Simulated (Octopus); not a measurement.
The system is Si.

```xyz
2
Lattice="-2.3714 2.3714 1.3293 2.3714 -2.3714 1.3293 2.3714 2.3714 -1.3293" Properties=species:S:1:pos:R:3 pbc="T T T"
Si    0.0000    0.0000    1.3293
Si    2.3714    0.0000    0.6646
```

This isn't the form of Si at room conditions, which is diamond.

* Program: Octopus 16.4
* Task: single point
* Functional: PBE
* Potentials or basis: pseudodojo_pbe (PseudoDojo 0.5, PBE)
* Grid spacing: 0.200 Å
* k mesh: 11 × 11 × 11
* Occupations: fermi-dirac, width 0.05 eV
* Spin: no spin polarisation

On this cell: largest force under 0.003 eV/Å; band gap on the k mesh none (metal or under the smearing width).

The same run follows on a disturbed copy (atoms moved at random, drawn with an rms of 0.05 Å):

```
Si
1.0
    -2.37137    2.37137    1.32927
     2.37137   -2.37137    1.32927
     2.37137    2.37137   -1.32927
Si
2
Direct
  0.50062 0.50499 0.99094
  0.25566 0.75901 0.49494
```

Question: What changes?

Answer: The energy (extrapolated to zero smearing) moves by +0.1 meV/atom; largest force 0.080 eV/Å; band gap on the k mesh none (metal or under the smearing width).

Forces on the atoms (eV/Å):
```
Si   0.042  0.068  0.005
Si  -0.042 -0.068 -0.005
```

Timing: of two timed runs behind this (PBE single point; inputs of 2 atoms), the shorter took 2.5 min of wall time and the longer 13 min, on one thread of Arm Neoverse V2. Launch command: `OMP_NUM_THREADS=1 octopus > out.log`. The hosts were shared with other jobs.
